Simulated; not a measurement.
## Molecular dynamics of Mg12SiH2O12

input.yaml

```yaml
crystal:
  lattice:
    - [6.119585, 0.0, 0.0]
    - [3.059792, 5.299716, 0.0]
    - [0.0, 0.0, 19.245775]
  atoms:
    - { symbol: Mg, position: [0.0, 0.0, 0.0519595] }
    - { symbol: O, position: [0.3333333, 0.8333333, 0.1168649] }
    - { symbol: Mg, position: [0.0, 0.5, 0.0519595] }
    - { symbol: O, position: [0.3333333, 0.3333333, 0.1168649] }
    - { symbol: Mg, position: [0.5, 0.0, 0.0519595] }
    - { symbol: O, position: [0.8333333, 0.8333333, 0.1168649] }
    - { symbol: Mg, position: [0.5, 0.5, 0.0519595] }
    - { symbol: O, position: [0.8333333, 0.3333333, 0.1168649] }
    - { symbol: Mg, position: [0.6666667, 0.6666667, 0.1817703] }
    - { symbol: O, position: [0.0, 0.5, 0.2466757] }
    - { symbol: Mg, position: [0.6666667, 0.1666667, 0.1817703] }
    - { symbol: O, position: [1.0, 1.0, 0.2466757] }
    - { symbol: Mg, position: [0.1666667, 0.6666667, 0.1817703] }
    - { symbol: O, position: [0.5, 0.5, 0.2466757] }
    - { symbol: Mg, position: [0.1666667, 0.1666667, 0.1817703] }
    - { symbol: O, position: [0.5, 1.0, 0.2466757] }
    - { symbol: Mg, position: [0.3333333, 0.3333333, 0.3115811] }
    - { symbol: O, position: [0.6666667, 0.1666667, 0.3764865] }
    - { symbol: Mg, position: [0.3333333, 0.8333333, 0.3115811] }
    - { symbol: O, position: [0.6666667, 0.6666667, 0.3764865] }
    - { symbol: Mg, position: [0.8333333, 0.3333333, 0.3115811] }
    - { symbol: O, position: [0.1666667, 0.1666667, 0.3764865] }
    - { symbol: Mg, position: [0.8333333, 0.8333333, 0.3115811] }
    - { symbol: O, position: [0.1666667, 0.6666667, 0.3764865] }
    - { symbol: Si, position: [0.2362702, -0.0154669, 0.5500985] }
    - { symbol: H, position: [0.3994772, 0.04073, 0.5971738] }
    - { symbol: H, position: [0.0730631, -0.0716639, 0.5971738] }
basis:
  ecutwfc: 420.0
kpoints:
  mp_grid: { grid: [2, 2, 1] }
hamiltonian:
  xc: pbesol
  pseudopotentials: { kind: paw, paw: { folder: soft_1 } }
scf:
  occupations: { method: fermi_dirac, width: 0.02 }
  lower_state_search: "off"
md:
  timestep: 0.5
  n_steps: 200
  ensemble: nve
  initial_velocities: zero
  seed: 315753
  initial_site_velocities:
    - { site: 24, velocity: [0.0, 0.0, -0.008007] }
    - { site: 25, velocity: [0.0, 0.0, -0.008007] }
    - { site: 26, velocity: [0.0, 0.0, -0.008007] }
  constraints: [{ sites: [0, 1, 2, 3, 4, 5, 6, 7] }]
```

Run as:

```bash
$ dft run input.yaml --threads 2 --pin off --max-ram 5120MiB --backend cpu --events-out ev --progress --plain --runs-dir out
```

It starts from an unrelaxed structure (largest force component 1.88 eV/Å).

Output, in part (step lines):

```
md step     0: t =     0.00 fs  T =    40.7 K  F+E_penalty+E_count = -30338.11185460 eV  E_kin = 0.100007 eV  conserved = -30338.01184786 eV  (33 SCF iters)
md step     1: t =     0.50 fs  T =    43.3 K  F+E_penalty+E_count = -30338.11817674 eV  E_kin = 0.106321 eV  conserved = -30338.01185543 eV  (14 SCF iters)
md step     2: t =     1.00 fs  T =    48.7 K  F+E_penalty+E_count = -30338.13140236 eV  E_kin = 0.119526 eV  conserved = -30338.01187589 eV  (18 SCF iters)
md step     3: t =     1.50 fs  T =    56.7 K  F+E_penalty+E_count = -30338.15120533 eV  E_kin = 0.139298 eV  conserved = -30338.01190699 eV  (20 SCF iters)
md step     4: t =     2.00 fs  T =    67.2 K  F+E_penalty+E_count = -30338.17708618 eV  E_kin = 0.165140 eV  conserved = -30338.01194599 eV  (19 SCF iters)
md step     5: t =     2.50 fs  T =    80.0 K  F+E_penalty+E_count = -30338.20842301 eV  E_kin = 0.196434 eV  conserved = -30338.01198894 eV  (4 SCF iters)
md step     6: t =     3.00 fs  T =    94.7 K  F+E_penalty+E_count = -30338.24452868 eV  E_kin = 0.232497 eV  conserved = -30338.01203216 eV  (4 SCF iters)
md step     7: t =     3.50 fs  T =   111.0 K  F+E_penalty+E_count = -30338.28470587 eV  E_kin = 0.272632 eV  conserved = -30338.01207342 eV  (5 SCF iters)
[... lines left out ...]
md step   200: t =   100.00 fs  T =  2239.1 K  F+E_penalty+E_count = -30343.51044730 eV  E_kin = 5.499009 eV  conserved = -30338.01143789 eV  (24 SCF iters)
```

The steps, from the saved trajectory:

| time (fs) | T (K) | potential energy less start (eV) | conserved less start (meV/atom) |
| --- | --- | --- | --- |
| 0.0 | 41 | 0.000 | 0.00 |
| 3.0 | 95 | -0.133 | -0.01 |
| 6.0 | 209 | -0.414 | -0.01 |
| 9.0 | 343 | -0.743 | -0.02 |
| 12.0 | 471 | -1.058 | -0.02 |
| 15.0 | 575 | -1.313 | -0.02 |
| 18.0 | 663 | -1.530 | -0.01 |
| 21.0 | 746 | -1.734 | -0.02 |
| 24.0 | 792 | -1.846 | -0.02 |
| 27.0 | 799 | -1.863 | -0.02 |
| 30.0 | 775 | -1.804 | -0.02 |
| 33.0 | 712 | -1.650 | -0.01 |
| 36.0 | 647 | -1.489 | -0.01 |
| 39.0 | 600 | -1.374 | -0.02 |
| 42.0 | 552 | -1.255 | -0.01 |
| 45.0 | 509 | -1.151 | -0.01 |
| 48.0 | 476 | -1.068 | -0.01 |
| 51.0 | 451 | -1.008 | -0.01 |
| 54.0 | 473 | -1.061 | 0.00 |
| 57.0 | 557 | -1.267 | -0.01 |
| 60.0 | 693 | -1.602 | 0.00 |
| 63.0 | 894 | -2.096 | -0.01 |
| 66.0 | 1153 | -2.732 | -0.01 |
| 69.0 | 1455 | -3.474 | -0.01 |
| 72.0 | 1818 | -4.365 | -0.01 |
| 75.0 | 2251 | -5.428 | -0.01 |
| 78.0 | 2749 | -6.652 | -0.05 |
| 81.0 | 3065 | -7.436 | -0.29 |
| 84.0 | 2295 | -5.541 | -0.17 |
| 87.0 | 2180 | -5.251 | 0.09 |
| 90.0 | 3515 | -8.546 | -0.44 |
| 93.0 | 3384 | -8.215 | -0.12 |
| 96.0 | 2726 | -6.595 | 0.01 |
| 99.0 | 2303 | -5.555 | 0.02 |

All steps were run. The conserved energy stayed within 0.48 meV per atom of its start (net change 0.015 meV per atom), so the integration is sound. A run of 0.1 ps of so small a system gives no equilibrium averages. Limits of this set-up: coarse k mesh, slab without dipole correction, PAW files made for another functional.

Mean squared displacements from the first frame to the last: Mg 0.01 Å², O 0.04 Å², Si 4.45 Å², H 5.27 Å².

Last frame:

```xyz
27
Lattice="6.1196 0.0000 0.0000 3.0598 5.2997 0.0000 0.0000 0.0000 19.2458" Properties=species:S:1:pos:R:3
Mg 0.000 0.000 1.000
O 4.590 4.416 2.249
Mg 1.530 2.650 1.000
O 3.060 1.767 2.249
Mg 3.060 0.000 1.000
O 7.649 4.416 2.249
Mg 4.590 2.650 1.000
O 6.120 1.767 2.249
Mg 6.107 3.526 3.606
O 1.532 2.571 4.865
Mg 4.585 0.901 3.640
O 9.257 5.325 4.781
Mg 3.074 3.520 3.615
O 4.596 2.677 4.671
Mg 1.531 0.883 3.528
O 6.038 5.326 4.786
Mg 3.030 1.772 6.118
O 4.595 0.903 7.123
Mg 4.594 4.386 5.896
O 5.992 3.609 7.348
Mg 6.134 1.782 6.077
O 1.586 1.412 7.064
Mg 7.648 4.393 6.067
O 3.212 3.641 7.379
Si 1.369 -0.390 8.501
H 2.285 -1.227 9.391
H 0.300 -0.737 9.539
```

Run time: 31 min on 2 threads of Arm Neoverse V1, on a shared host, peak memory 1.4 GiB.
